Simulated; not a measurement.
# TiO2: magnetic states

This session on TiO2 sets out to make a base run at the listed cell, then find which magnetic order is lowest.

Program: an electronic-structure code. Level of theory: DFT PBE, scalar-relativistic, plane waves, PAW for the base; runs at other levels say so in their headings and inputs. These are calculated values, not measurements.

### 1 The starting structure

Symmetry: I4/m, No. 87, tetragonal system. Conventional cell: a = 8.702 Å, b = 8.702 Å, c = 3.775 Å, α = 90.00°, β = 90.00°, γ = 90.00°. Ti (site symmetry m) has 6 O at 1.80 to 2.26 Å in its first shell of neighbours. O (site symmetry m) is surrounded by 4 Ti at 1.95 to 2.26 Å. O (site symmetry m) is surrounded by 2 Ti at 1.80 to 1.81 Å.

As a file:

```xyz
12
Lattice="-4.3508 4.3508 1.8876 4.3508 -4.3508 1.8876 4.3508 4.3508 -1.8876" Properties=species:S:1:pos:R:3 pbc="T T T"
Ti    0.0248    2.5433    0.0000
Ti    6.1582    0.0248    0.0000
Ti   -1.8075    4.3259    1.8876
Ti    4.3259    1.8075    1.8876
O     1.3121    4.3409    0.0000
O     2.9620   -2.9441    1.8876
O     4.3606    1.3121    0.0000
O     1.4067    1.3888    0.0000
O     2.9441    2.9620    1.8876
O    -0.0099    3.0387    1.8876
O     1.3888    7.2948    0.0000
O     3.0387    0.0099    1.8876
```

Source of the structure: the Materials Project (structure only). It is taken as it stands there.

### 2 Probe: one point at the start

File input.yaml:

```yaml
crystal:
  lattice:
    - [-4.3507577183, 4.3507577183, 1.8875555959]
    - [4.3507577183, -4.3507577183, 1.8875555959]
    - [4.3507577183, 4.3507577183, -1.8875555959]
  atoms:
    - { symbol: Ti, position: [0.2922817, 0.00285525, 0.29513695], spin: 1.0 }
    - { symbol: Ti, position: [0.00285525, 0.7077183, 0.71057354], spin: 1.0 }
    - { symbol: Ti, position: [0.99714475, 0.2922817, 0.28942646], spin: 1.0 }
    - { symbol: Ti, position: [0.7077183, 0.99714475, 0.70486305], spin: 1.0 }
    - { symbol: O, position: [0.49886382, 0.15078472, 0.64964854] }
    - { symbol: O, position: [0.16166201, 0.8403974, 0.00205942] }
    - { symbol: O, position: [0.15078471, 0.50113618, 0.65192089] }
    - { symbol: O, position: [0.15960259, 0.16166201, 0.32126461] }
    - { symbol: O, position: [0.8403974, 0.83833799, 0.67873539] }
    - { symbol: O, position: [0.84921528, 0.49886382, 0.34807911] }
    - { symbol: O, position: [0.83833799, 0.15960259, 0.99794058] }
    - { symbol: O, position: [0.50113618, 0.84921529, 0.35035146] }
basis:
  ecutwfc: 420
kpoints:
  mp_grid: { grid: [6, 6, 6] }
hamiltonian:
  xc: pbe
scf:
  occupations: { method: gaussian, width: 0.1 }
output:
  forces: true
  stress: true
  eigenvalues: true
  populations: true
magnetization:
  spin_polarized: true
```

Launch:

```
> dft run input.yaml --threads 4 --pin off --max-ram 9216MiB --backend cpu --events-out ev --progress --plain --runs-dir out
```

Standard output, cut to the lines that bear on the results:

```text
Warning: RAYON_NUM_THREADS=4 ignored (pool sized by the plan → 4); use --threads N
[...]
Pseudopotentials: kind: paw
Pseudopotential: Ti, paw, valence charge 12, recommended cutoff 420 eV (normal), Ti.paw
Pseudopotential: O, paw, valence charge 6, recommended cutoff 420 eV (normal), O.paw
Functional definition: PBE
[...]
Crystal: 12 atoms, lattice volume = 142.919 Å³
Basis set: ecut = 420 eV, 2795 PW (Γ), exchange–correlation on 90×90×90 points (8 copies of the dense FFT grid, shifted against one another)
Bands: 62, of which v1, the nominal top of the filled ones, is band 48 counted from 1 (47 counted from 0)
Symmetry: 8 space group operations
Space group: I4/m (ITA 87), of the structure as read, at distance tolerance 5.2e-5 Å
Magnetic group: BNS 87.75 (UNI 735), of the structure as read, at distance tolerance 5.2e-5 Å
k-points: 36 of 216
[...]
Starting moments: Σ|m| = 4 μB on 4 of 12 sites
[...]
SCF iter   1: F=—  HF=-14557.563763 eV  |F-HF|=—  |Δ(HF+E_count)|=         —  Δρ=4.85e-2 (↑4.77e-2 ↓4.85e-2)  dr2=6.08e0  dr2_m=1.72e0  M=0.000 μB ∫|m|=0.500 μB  β_m=0.30  ethr=3.10e-3  ⟨swp⟩=4.2  Hψ=16897  notcnv=0
[...]
spin=Collinear: Resta preconditioning applied to the charge; magnetization (m = ρ↑ − ρ↓) channel mixes plain (no charge-response kernel on spin).
[...]
SCF iter  13: F=-14554.578228 eV  HF=-14554.578228 eV  |F-HF|=7.28e-12  |Δ(HF+E_count)|=   1.30e-8  Δρ=4.44e-7 (↑3.56e-7 ↓4.44e-7)  dr2=9.30e-10  dr2_m=6.13e-12  M=0.000 μB ∫|m|=0.000 μB  ethr=4.02e-11  ⟨swp⟩=8.1  Hψ=18652  notcnv=0
[...]
WARN: the starting moments were not kept: the SCF closed with an absolute magnetisation of 4.9e-6 μB, where they sum to 4 μB in size (4 sites). That is at most 0.1 of that sum. Measured as dr2_m measures the in/out step, that magnetisation stands 2.1e-12 eV from none, at or under the [...]
SCF converged after 13 iterations
Magnetization: 0.0000 μB (48.0000 up, 48.0000 down)
Absolute magnetization: 0.0000 μB (∫|ρ↑−ρ↓|, with the PAW one-centre terms)
Spin contamination: 0.0000 ħ² per cell (⟨S²⟩ above its minimum at these occupations)
[...]
Free energy (F): -14554.578228 eV
[...]
E sigma→0 (E₀):  -14554.578228 eV
Fermi energy:    7.636023 eV
[...]
--- Forces (eV/Å), atoms counted from 1 ---
  atom   1  Ti     0.02541010    -0.19064976     0.00000000
  atom   2  Ti     0.19064976     0.02541010     0.00000000
  atom   3  Ti    -0.19064976    -0.02541010     0.00000000
  atom   4  Ti    -0.02541010     0.19064976    -0.00000000
  atom   5  O      0.09602600     0.01114521     0.00000000
  atom   6  O     -0.00765392    -0.05406494    -0.00000000
  atom   7  O     -0.01114521     0.09602600     0.00000000
  atom   8  O     -0.05406494     0.00765392     0.00000000
[...]
--- Stress (GPa, compression-positive) ---
        3.076071      -0.000000       0.000000
        0.000000       3.076071       0.000000
        0.000000       0.000000       3.440996
  P = ⅓ Tr σ = 3.1977 GPa (31.977 kbar)
--- Band table (eV; the first three rows and the last of 72) ---
[...]
--- Löwdin populations: 12 sites ---
  site symbol       q [e]    m [muB]
     0     Ti     10.6745     0.0000
     1     Ti     10.6745     0.0000
     2     Ti     10.6745     0.0000
     3     Ti     10.6745     0.0000
     4      O      6.7086    -0.0000
     5      O      6.5379    -0.0000
     6      O      6.7086    -0.0000
     7      O      6.5379    -0.0000
     8      O      6.5379    -0.0000
     9      O      6.7086    -0.0000
    10      O      6.5379    -0.0000
    11      O      6.7086    -0.0000
  spilling = 0.003291 (of n_electrons = 96.000000)
```

Run time: 37 s. Hardware: 4 threads of Arm Neoverse N1, shared host; peak memory 0.87 GiB.

Site by site:

| atom | Löwdin electrons |
| --- | --- |
| Ti1 | 10.67 |
| Ti2 | 10.67 |
| Ti3 | 10.67 |
| Ti4 | 10.67 |
| O5 | 6.71 |
| O6 | 6.54 |
| O7 | 6.71 |
| O8 | 6.54 |
| O9 | 6.54 |
| O10 | 6.71 |
| O11 | 6.54 |
| O12 | 6.71 |

The Löwdin counts miss 0.32 of the 96 electrons, which the atomic orbitals do not span, so they are no charges.

Read-out: pressure 3.2 GPa, largest force 0.19 eV/Å, gap on this mesh 1.64 eV. By this gap the next run takes a mesh of 8×8×8 and a smearing of 0.02 eV.

### 3 The base run, for reference

File input.yaml:

```yaml
crystal:
  lattice:
    - [-4.3507577183, 4.3507577183, 1.8875555959]
    - [4.3507577183, -4.3507577183, 1.8875555959]
    - [4.3507577183, 4.3507577183, -1.8875555959]
  atoms:
    - { symbol: Ti, position: [0.2922817, 0.00285525, 0.29513695] }
    - { symbol: Ti, position: [0.00285525, 0.7077183, 0.71057354] }
    - { symbol: Ti, position: [0.99714475, 0.2922817, 0.28942646] }
    - { symbol: Ti, position: [0.7077183, 0.99714475, 0.70486305] }
    - { symbol: O, position: [0.49886382, 0.15078472, 0.64964854] }
    - { symbol: O, position: [0.16166201, 0.8403974, 0.00205942] }
    - { symbol: O, position: [0.15078471, 0.50113618, 0.65192089] }
    - { symbol: O, position: [0.15960259, 0.16166201, 0.32126461] }
    - { symbol: O, position: [0.8403974, 0.83833799, 0.67873539] }
    - { symbol: O, position: [0.84921528, 0.49886382, 0.34807911] }
    - { symbol: O, position: [0.83833799, 0.15960259, 0.99794058] }
    - { symbol: O, position: [0.50113618, 0.84921529, 0.35035146] }
basis:
  ecutwfc: 420
kpoints:
  mp_grid: { grid: [8, 8, 8] }
hamiltonian:
  xc: pbe
scf:
  occupations: { method: gaussian, width: 0.02 }
output:
  forces: true
  stress: true
  eigenvalues: true
  populations: true
  write_density: true
  write_potential: true
  elf: true
  volumetric_format: npy
```

Launch:

```
> dft run input.yaml --threads 4 --pin off --max-ram 9216MiB --backend cpu --events-out ev --progress --plain --runs-dir out
```

Standard output, cut to the lines that bear on the results:

```text
Warning: RAYON_NUM_THREADS=4 ignored (pool sized by the plan → 4); use --threads N
[...]
[... 4 set-up lines as earlier in the session ...]
[...]
Crystal: 12 atoms, lattice volume = 142.919 Å³
Basis set: ecut = 420 eV, 2795 PW (Γ), exchange–correlation on 90×90×90 points (8 copies of the dense FFT grid, shifted against one another)
Bands: 60, of which v1, the nominal top of the filled ones, is band 48 counted from 1 (47 counted from 0)
[... 2 set-up lines as earlier in the session ...]
k-points: 78 of 512
[...]
SCF iter   1: F=—  HF=-14554.583987 eV  |F-HF|=—  |Δ(HF+E_count)|=         —  Δρ=5.30e-3  dr2=4.43e-2  ethr=1.77e-3  ⟨swp⟩=5.1  Hψ=17526  notcnv=0  defer=24
[...]
  atom   3  Ti    -0.19037738    -0.02532410     0.00000000
  atom   4  Ti    -0.02532410     0.19037738     0.00000000
  atom   5  O      0.09620770     0.01134086     0.00000000
  atom   6  O     -0.00770272    -0.05414900     0.00000000
  atom   7  O     -0.01134086     0.09620770     0.00000000
  atom   8  O     -0.05414900     0.00770272     0.00000000
[...]
--- Stress (GPa, compression-positive) ---
        3.075157       0.000000       0.000000
       -0.000000       3.075157       0.000000
        0.000000       0.000000       3.441862
  P = ⅓ Tr σ = 3.1974 GPa (31.974 kbar)
--- Band table (eV; the first three rows and the last of 78) ---
[...]
--- Löwdin populations: 12 sites ---
  site symbol       q [e]
     0     Ti     10.6745
     1     Ti     10.6745
     2     Ti     10.6745
     3     Ti     10.6745
     4      O      6.7086
     5      O      6.5379
     6      O      6.7086
     7      O      6.5379
     8      O      6.5379
     9      O      6.7086
    10      O      6.5379
    11      O      6.7086
  spilling = 0.003291 (of n_electrons = 96.000000)
```

It took 31 s on 4 threads of Arm Neoverse N1, shared host; peak memory 0.84 GiB.

Per atom:

| atom | Löwdin electrons |
| --- | --- |
| Ti1 | 10.67 |
| Ti2 | 10.67 |
| Ti3 | 10.67 |
| Ti4 | 10.67 |
| O5 | 6.71 |
| O6 | 6.54 |
| O7 | 6.71 |
| O8 | 6.54 |
| O9 | 6.54 |
| O10 | 6.71 |
| O11 | 6.54 |
| O12 | 6.71 |

The Löwdin counts miss 0.32 of the 96 electrons, which the atomic orbitals do not span, so they are no charges.

The maps below are laid out on this run's own conventional cell (a, b, c = 8.702, 8.702, 3.775 Å).

Density in a lattice plane of the grid's cell (edges 8.70 and 8.70 Å, at 0.000 of the third edge), which holds Ti and O.

Ten even steps from ' ' (0.00 e/Å³) to '@' (9.92 e/Å³):
```
          ..--**--            ..==**==..        
      ..::..          ::--::          ..::..    
    ..++##==        ..==##==..        --##++..  
..  ..--==::          ::==::          ::++--..  
##++..                                      ..==
@@##::                                      ..##
++--                                          --
                                                
    ..----..                          ..----..  
    ::**##--                          --##**::  
    ..----..                          ..----..  
                                                
++--                                          --
@@##..                                      ::##
##==..                                      ..++
..  ..--++::          ::==::          ::==--..  
    ..++##--        ..==##==..        ==##++..  
      ..::..          ::--::          ..::..    
          ..==**==..            --**--..        
          ..##@@##..          ..##@@##..        
```
Columns run along the first of these edges and rows up along the second, over one cell in 24 and 20 even steps from the bottom left corner. Atoms in the plane (fractional): Ti at (0.00, 0.71), Ti at (0.71, 1.00), Ti at (0.29, 0.00), Ti at (1.00, 0.29), O at (0.15, 0.50), O at (0.84, 0.84), O at (0.50, 0.85), O at (0.16, 0.84), O at (0.84, 0.16), O at (0.50, 0.15), O at (0.16, 0.16), O at (0.85, 0.50).

ELF in the same plane.

Values, 12 rows by 12 columns:
```
0.04 0.65 0.77 0.27 0.38 0.51 0.81 0.51 0.45 0.30 0.76 0.65
0.07 0.76 0.36 0.80 0.06 0.77 0.36 0.78 0.06 0.79 0.35 0.77
0.47 0.30 0.79 0.47 0.02 0.41 0.77 0.42 0.02 0.47 0.80 0.27
0.42 0.45 0.06 0.02 0.01 0.02 0.08 0.02 0.01 0.02 0.06 0.38
0.07 0.52 0.78 0.42 0.02 0.00 0.00 0.00 0.02 0.41 0.77 0.51
0.07 0.81 0.36 0.77 0.08 0.00 0.00 0.00 0.08 0.77 0.36 0.81
0.07 0.51 0.77 0.41 0.02 0.00 0.00 0.00 0.02 0.42 0.78 0.52
0.42 0.38 0.06 0.02 0.01 0.02 0.08 0.02 0.01 0.02 0.06 0.45
0.47 0.27 0.80 0.47 0.02 0.42 0.77 0.41 0.02 0.47 0.79 0.30
0.07 0.77 0.35 0.79 0.06 0.78 0.36 0.77 0.06 0.80 0.36 0.76
0.04 0.65 0.76 0.30 0.45 0.51 0.81 0.51 0.38 0.27 0.77 0.65
0.01 0.04 0.07 0.47 0.42 0.07 0.07 0.07 0.42 0.47 0.07 0.04
```
Columns run along the first of these edges and rows up along the second, over one cell in 12 and 12 even steps from the bottom left corner. Atoms in the plane (fractional): Ti at (0.00, 0.71), Ti at (0.71, 1.00), Ti at (0.29, 0.00), Ti at (1.00, 0.29), O at (0.15, 0.50), O at (0.84, 0.84), O at (0.50, 0.85), O at (0.16, 0.84), O at (0.84, 0.16), O at (0.50, 0.15), O at (0.16, 0.16), O at (0.85, 0.50).

Both are smooth fields of the valence electrons: close to the nuclei they are not physical.

The highest ELF values outside the cores: 0.84 in the shell around O, 0.7 Å from O; 0.84 beside O, off the lines to its neighbours, 0.6 Å from O.

This run gives -1212.8815 eV/atom at zero smearing, pressure 3.20 GPa, largest force 0.192 eV/Å and a gap of 1.64 eV on the mesh.

### 4 Magnetic start: large parallel starting moments

File input.yaml:

```yaml
crystal:
  lattice:
    - [-4.3507577183, 4.3507577183, 1.8875555959]
    - [4.3507577183, -4.3507577183, 1.8875555959]
    - [4.3507577183, 4.3507577183, -1.8875555959]
  atoms:
    - { symbol: Ti, position: [0.2922817025, 0.0028552475, 0.29513695], spin: 2.5 }
    - { symbol: Ti, position: [0.0028552475, 0.7077182975, 0.710573545], spin: 2.5 }
    - { symbol: Ti, position: [0.9971447525, 0.2922817025, 0.289426455], spin: 2.5 }
    - { symbol: Ti, position: [0.7077182975, 0.9971447525, 0.70486305], spin: 2.5 }
    - { symbol: O, position: [0.4988638225, 0.150784715, 0.6496485375] }
    - { symbol: O, position: [0.1616620125, 0.840397405, 0.0020594175] }
    - { symbol: O, position: [0.150784715, 0.5011361775, 0.6519208925] }
    - { symbol: O, position: [0.159602595, 0.1616620125, 0.3212646075] }
    - { symbol: O, position: [0.840397405, 0.8383379875, 0.6787353925] }
    - { symbol: O, position: [0.849215285, 0.4988638225, 0.3480791075] }
    - { symbol: O, position: [0.8383379875, 0.159602595, 0.9979405825] }
    - { symbol: O, position: [0.5011361775, 0.849215285, 0.3503514625] }
basis:
  ecutwfc: 420
kpoints:
  mp_grid: { grid: [8, 8, 8] }
hamiltonian:
  xc: pbe
scf:
  occupations: { method: gaussian, width: 0.02 }
output:
  forces: true
  stress: true
  eigenvalues: true
  populations: true
magnetization:
  spin_polarized: true
```

Launch:

```
> dft run input.yaml --threads 4 --pin off --max-ram 9216MiB --backend cpu --events-out ev --progress --plain --runs-dir out
```

Standard output, cut to the lines that bear on the results:

```text
Warning: where an SCF of this run starts from atoms to list the orders of its open shells, Ti (sites 0, 1, 2, 3, from 0) starts with 2.00 μB on its 3d shell, in the place of the 2.50 μB that the deck gives it: its open shells can hold no more by Hund's first rule. To start from spheres of [...]
Warning: RAYON_NUM_THREADS=4 ignored (pool sized by the plan → 4); use --threads N
[...]
[... 4 set-up lines as earlier in the session ...]
[...]
Crystal: 12 atoms, lattice volume = 142.919 Å³
Basis set: ecut = 420 eV, 2795 PW (Γ), exchange–correlation on 90×90×90 points (8 copies of the dense FFT grid, shifted against one another)
Bands: 65, of which v1, the nominal top of the filled ones, is band 48 counted from 1 (47 counted from 0)
[... 2 set-up lines as earlier in the session ...]
Magnetic group: BNS 87.75 (UNI 735), of the structure as read, at distance tolerance 5.2e-5 Å
k-points: 78 of 512
[...]
WARN: the starting moments were not kept: the SCF closed with an absolute magnetisation of 1.3e-5 μB, where they sum to 10 μB in size (4 sites). That is at most 0.1 of that sum. Measured as dr2_m measures the in/out step, that magnetisation stands 1.8e-11 eV from none, at or under the [...]
E sigma→0 (E₀):  -14554.577880 eV
Fermi energy:    7.635993 eV
[...]
--- Forces (eV/Å), atoms counted from 1 ---
  atom   1  Ti     0.02532459    -0.19035070    -0.00000000
  atom   2  Ti     0.19035070     0.02532459     0.00000000
  atom   3  Ti    -0.19035070    -0.02532459     0.00000000
  atom   4  Ti    -0.02532459     0.19035070    -0.00000000
  atom   5  O      0.09619520     0.01134141     0.00000000
  atom   6  O     -0.00769637    -0.05416357     0.00000000
  atom   7  O     -0.01134141     0.09619520     0.00000000
  atom   8  O     -0.05416357     0.00769637     0.00000000
[...]
--- Stress (GPa, compression-positive) ---
        3.075014      -0.000000       0.000000
        0.000000       3.075014       0.000000
        0.000000       0.000000       3.441893
  P = ⅓ Tr σ = 3.1973 GPa (31.973 kbar)
--- Band table (eV; the first three rows and the last of 156) ---
[...]
--- Löwdin populations: 12 sites ---
  site symbol       q [e]    m [muB]
     0     Ti     10.6745     0.0000
     1     Ti     10.6745     0.0000
     2     Ti     10.6745     0.0000
     3     Ti     10.6745     0.0000
     4      O      6.7086    -0.0000
     5      O      6.5379    -0.0000
     6      O      6.7086    -0.0000
     7      O      6.5379    -0.0000
     8      O      6.5379    -0.0000
     9      O      6.7086    -0.0000
    10      O      6.5379    -0.0000
    11      O      6.7086    -0.0000
  spilling = 0.003291 (of n_electrons = 96.000000)
```

Run time: 79 s. Hardware: 4 threads of Arm Neoverse N1, shared host; peak memory 1.2 GiB.

Read-out: -1212.8815 eV/atom at zero smearing, pressure 3.20 GPa, largest force 0.192 eV/Å and a gap of 1.64 eV on the mesh. The moments have vanished. The log warns that the starting moments were lost.

### 5 Start: antiferromagnetic in the cell, signs +--+

Changes to input.yaml since step 4:

```diff
@@ -6,6 +6,6 @@
   atoms:
-    - { symbol: Ti, position: [0.2922817025, 0.0028552475, 0.29513695], spin: 2.5 }
-    - { symbol: Ti, position: [0.0028552475, 0.7077182975, 0.710573545], spin: 2.5 }
-    - { symbol: Ti, position: [0.9971447525, 0.2922817025, 0.289426455], spin: 2.5 }
-    - { symbol: Ti, position: [0.7077182975, 0.9971447525, 0.70486305], spin: 2.5 }
+    - { symbol: Ti, position: [0.2922817025, 0.0028552475, 0.29513695], spin: 1.0 }
+    - { symbol: Ti, position: [0.0028552475, 0.7077182975, 0.710573545], spin: -1.0 }
+    - { symbol: Ti, position: [0.9971447525, 0.2922817025, 0.289426455], spin: -1.0 }
+    - { symbol: Ti, position: [0.7077182975, 0.9971447525, 0.70486305], spin: 1.0 }
     - { symbol: O, position: [0.4988638225, 0.150784715, 0.6496485375] }
```

Launch:

```
> dft run input.yaml --threads 4 --pin off --max-ram 9216MiB --backend cpu --events-out ev --progress --plain --runs-dir out
```

Standard output, cut to the lines that bear on the results:

```text
Warning: RAYON_NUM_THREADS=4 ignored (pool sized by the plan → 4); use --threads N
[...]
[... 4 set-up lines as earlier in the session ...]
[...]
Crystal: 12 atoms, lattice volume = 142.919 Å³
Basis set: ecut = 420 eV, 2795 PW (Γ), exchange–correlation on 90×90×90 points (8 copies of the dense FFT grid, shifted against one another)
Bands: 62, of which v1, the nominal top of the filled ones, is band 48 counted from 1 (47 counted from 0)
Symmetry: 4 space group operations
Space group: C2/m (ITA 12), of the structure as read, at distance tolerance 5.2e-5 Å
Magnetic group: BNS 87.77 (UNI 737), of the structure as read, at distance tolerance 5.2e-5 Å
k-points: 150 of 512
[...]
Starting moments: Σ|m| = 4 μB on 4 of 12 sites
Starting magnetic order: altermagnet, d-wave, planar spin-momentum locking; symmetry fixes no spin-degenerate plane through Γ
[...]
WARN: the starting moments were not kept: the SCF closed with an absolute magnetisation of 5.0e-6 μB, where they sum to 4 μB in size (4 sites). That is at most 0.1 of that sum. Measured as dr2_m measures the in/out step, that magnetisation stands 2.4e-12 eV from none, at or under the [...]
  atom   2  Ti     0.19033748     0.02535089     0.00000000
  atom   3  Ti    -0.19033748    -0.02535089     0.00000000
  atom   4  Ti    -0.02530315     0.19033862     0.00000000
  atom   5  O      0.09620265     0.01133770     0.00000000
  atom   6  O     -0.00769927    -0.05416568     0.00000000
  atom   7  O     -0.01134516     0.09619824     0.00000000
  atom   8  O     -0.05415979     0.00769870     0.00000000
[...]
--- Stress (GPa, compression-positive) ---
        3.075116      -0.000044       0.000000
       -0.000044       3.075123       0.000000
        0.000000       0.000000       3.442026
  P = ⅓ Tr σ = 3.1974 GPa (31.974 kbar)
--- Band table (eV; the first three rows and the last of 300) ---
[...]
--- Löwdin populations: 12 sites ---
  site symbol       q [e]    m [muB]
     0     Ti     10.6745     0.0000
     1     Ti     10.6745    -0.0000
     2     Ti     10.6745    -0.0000
     3     Ti     10.6745     0.0000
     4      O      6.7086     0.0000
     5      O      6.5379     0.0000
     6      O      6.7086    -0.0000
     7      O      6.5379    -0.0000
     8      O      6.5379    -0.0000
     9      O      6.7086    -0.0000
    10      O      6.5379     0.0000
    11      O      6.7086     0.0000
  spilling = 0.003291 (of n_electrons = 96.000000)
```

Wall time 6.6 min (4 threads of Arm Neoverse N1, shared host); peak memory 2.7 GiB.

Read-out: -1212.8815 eV/atom at zero smearing, pressure 3.20 GPa, largest force 0.192 eV/Å and a gap of 1.64 eV on the mesh. The moments have vanished. The log warns that the starting moments were lost.

### 6 Which state is lowest

All runs keep the base geometry. Signs run over the atoms with starting moments. Energies are extrapolated to zero smearing. The moments by site are integrated in spheres around the atoms, sized by the neighbour distance.

| start | ends | energy above the lowest (meV/atom) | site moments (μB) | gap on the mesh (eV) | pressure (GPa) | CPU time |
| --- | --- | --- | --- | --- | --- | --- |
| no spin | non-magnetic (imposed) | 0.00 | none | 1.64 | 3.2 | 2 min |
| large parallel starting moments | non-magnetic | 0.00 | none over 0.05 | 1.64 | 3.2 | 5.1 min |
| antiferromagnetic in the cell, signs +--+ | non-magnetic | 0.00 | none over 0.05 | 1.64 | 3.2 | 26 min |

[end of part 1 of 2]
